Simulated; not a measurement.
**AlBF2H2S: trial inputs and their diagnosis**

3 inputs were typed for AlBF2H2S. Each is run as it stands; the log then has to tell whether the result can be used.

Program: an electronic-structure code, Gaussian basis. Level of theory: the settings change from run to run. These are calculated values, not measurements.

**1. The geometry**

The structure was relaxed beforehand with PBE0-D4 in a triple-zeta def2 set.

SMILES `B[S][Al]([F])[F]`, 7 atoms, charge 0, spin multiplicity 1.

Atoms are counted from 1 here; the program's logs count them from 0.

Bond lengths: B1–S2 1.757 Å, B1–H6 1.187 Å, B1–H7 1.246 Å, S2–Al3 2.187 Å, Al3–F4 1.639 Å, Al3–F5 1.639 Å. Angles: S2–B1–H6 127.3°, S2–B1–H7 119.3°, H6–B1–H7 113.4°, B1–S2–Al3 71.0°, S2–Al3–F4 120.1°, S2–Al3–F5 120.1°, F4–Al3–F5 118.3°.

Coordinates:

| atom | x (Å) | y (Å) | z (Å) |
| --- | --- | --- | --- |
| B1 | -0.8924 | 0.8385 | -0.0905 |
| S2 | -1.3034 | -0.4810 | 0.9936 |
| Al3 | 0.6937 | -0.8296 | 0.1726 |
| F4 | 0.8898 | -1.8137 | -1.1235 |
| F5 | 2.0224 | -0.3972 | 1.0297 |
| H6 | -1.5607 | 1.7821 | -0.3598 |
| H7 | 0.2120 | 0.8329 | -0.6676 |

**2. Try 1**

in.yaml

```yaml
crystal:
  periodic: [false, false, false]
  atoms:
    - {symbol: B, position_ang: [-0.892422, 0.838543, -0.090543]}
    - {symbol: D, position_ang: [-1.303384, -0.480987, 0.993621]}
    - {symbol: Al, position_ang: [0.693720, -0.829582, 0.172554]}
    - {symbol: F, position_ang: [0.889841, -1.813716, -1.123546]}
    - {symbol: F, position_ang: [2.022368, -0.397248, 1.029665]}
    - {symbol: H, position_ang: [-1.560683, 1.782099, -0.359822]}
    - {symbol: H, position_ang: [0.211958, 0.832892, -0.667630]}
basis:
  gaussian: {orbitals: "6-31G*", final_grid: {core_spheres: 20, valence_spheres: 16, degree: 47}, point_charges: [{charge: 1.00, position_ang: [5.626, 0.356, -0.904]}]}
total_charge: 1
magnetization: {spin_polarized: true, initial_magnetization: 1}
hamiltonian: {xc: {name: r2SCAN50}}
scf: {lower_state_search: off}
```

Run with:

```sh
dft run in.yaml --threads 2 --pin off --events-out ev --progress --plain --max-ram 4352MiB
```

The log of the run:

```text
Error: YAML parse error: error: line 5 column 16: `D` is not an element symbol (H … Og, case-exact)
 --> <input>:5:16
  |
3 |   atoms:
4 |     - {symbol: B, position_ang: [-0.892422, 0.838543, -0.090543]}
5 |     - {symbol: D, position_ang: [-1.303384, -0.480987, 0.993621]}
  |                ^ `D` is not an element symbol (H … Og, case-exact)
6 |     - {symbol: Al, position_ang: [0.693720, -0.829582, 0.172554]}
7 |     - {symbol: F, position_ang: [0.889841, -1.813716, -1.123546]}
  |
```

Run time: 0.05 s. Hardware: 2 threads of Intel Xeon Platinum 8375C at 2.90GHz, shared host.

**Diagnosis.** The program refused the input. An element symbol is wrong. It also asks for charge 1 and multiplicity 2, another species or state than the molecule above. Fix: correct the symbol, and remove the point charge, and set charge and spin to those of the species named.

**3. Try 2**

in.yaml

```yaml
crystal:
  periodic: [false, false, false]
  atoms:
    - {symbol: B, position_ang: [-1.686433, 1.584617, -0.171102]}
    - {symbol: S, position_ang: [-2.463040, -0.908934, 1.877673]}
    - {symbol: Al, position_ang: [1.310942, -1.567684, 0.326080]}
    - {symbol: F, position_ang: [1.681556, -3.427427, -2.123194]}
    - {symbol: F, position_ang: [3.821724, -0.750690, 1.945786]}
    - {symbol: H, position_ang: [-2.949264, 3.367680, -0.679965]}
    - {symbol: H, position_ang: [0.400543, 1.573939, -1.261638]}
basis:
  gaussian: {orbitals: ANO-RCC-VTZP, point_charges: [{charge: 0.50, position_ang: [4.681, 0.715, 0.921]}]}
hamiltonian: {xc: {name: BLYP}}
output: {forces: true}
```

Launched as before.

The log of the run:

```text
Functional definition: BLYP
  name "BLYP"
  cite "Becke, Phys. Rev. A 38, 3098 (1988) doi:10.1103/PhysRevA.38.3098"
  cite "Lee, Yang & Parr, Phys. Rev. B 37, 785 (1988) doi:10.1103/PhysRevB.37.785"
  parameter beta = 0.0042
  parameter a = 0.04918
  parameter b = 0.132
  parameter c = 0.2533
  parameter d = 0.349
  exchange = b88_x(beta = beta)
  correlation = lyp_c(a = a, b = b, c = c, d = d)
1511 factors; their error is unknown
mean field evaluation 1: about -23593.1368 eV, gradient 8.1e1 eV
mean field evaluation 2: about -22713.9731 eV, gradient 2.9e2 eV
mean field evaluation 4: about -23183.9086 eV, gradient 2.5e2 eV
mean field evaluation 8: about -23608.8138 eV, gradient 2.4e1 eV
mean field evaluation 16: about -23610.3142 eV, gradient 3.0e-1 eV
mean field evaluation 32: about -23610.3042 eV, gradient 1.9e0 eV
mean field evaluation 64: about -23610.3154 eV, gradient 1.5e-6 eV
mean field evaluation 96: about -23610.3026 eV, gradient 5.5e-1 eV
mean field evaluation 128: about -23610.2942 eV, gradient 8.3e-1 eV
mean field evaluation 160: about -23610.3112 eV, gradient 2.9e-1 eV
mean field evaluation 192: about -23609.9467 eV, gradient 4.3e0 eV
mean field evaluation 224: about -23610.3140 eV, gradient 3.0e-1 eV
Error: SIGTERM received: run cancelled behind 241 evaluations of the mean field
```

Run time: 91 s. Hardware: 2 threads of Intel Xeon Platinum 8375C at 2.90GHz, shared host.

What is wrong: The run hit its time limit. The coordinates are in bohr but typed as ångström. The shortest distance is 2.24 Å (B1–H6), against 1.19 Å in the relaxed molecule. Fix: take the coordinates from the file in ångström, and remove the point charge.

**4. Try 3**

in.yaml

```yaml
crystal:
  periodic: [false, false, false]
  atoms:
    - {symbol: B, position_ang: [-0.892422, 0.838543, -0.090543]}
    - {symbol: S, position_ang: [-1.303384, -0.480987, 0.993621]}
    - {symbol: Al, position_ang: [0.693720, -0.829582, 0.172554]}
    - {symbol: F, position_ang: [0.889841, -1.813716, -1.123546]}
    - {symbol: F, position_ang: [2.022368, -0.397248, 1.029665]}
    - {symbol: H, position_ang: [-1.560683, 1.782099, -0.359822]}
    - {symbol: H, position_ang: [0.211958, 0.832892, -0.667630]}
basis:
  gaussian: {orbitals: def2-mTZVPP, fitting: {mean_field: def2-universal-jkfit}, nuclear_model: gaussian}
total_charge: -1
magnetization: {spin_polarized: true, initial_magnetization: 1}
hamiltonian: {xc: {name: B3LYP5}}
scf: {max_iter: 3}
output: {forces: true}
```

The command is unchanged.

The log of the run:

```text
Error: invalid value for `basis.gaussian`: such a run doesn't read scf.max_iter; remove what it names
```

It took 0.05 s on 2 threads of Intel Xeon Platinum 8375C at 2.90GHz, shared host.

Diagnosis: The program refused the input. The input holds a key that doesn't belong there. It also asks for charge -1 and multiplicity 2, another species or state than the molecule above. Cure: remove the key, or spell it as the input reference has it, and set charge and spin to those of the species named.

**5. How the tries ended**

| try | level | ended | cause | time |
| --- | --- | --- | --- | --- |
| 1 | r2SCAN50/6-31G* | refused | an element symbol is wrong | 0.05 s |
| 2 | BLYP/ANO-RCC-VTZP | timeout | the coordinates are in bohr but typed as ångström | 91 s |
| 3 | B3LYP5/def2-mTZVPP | refused | the input holds a key that doesn't belong there | 0.05 s |

**Reading.** 2 refused, 1 timeout. A refusal costs next to no computing time.
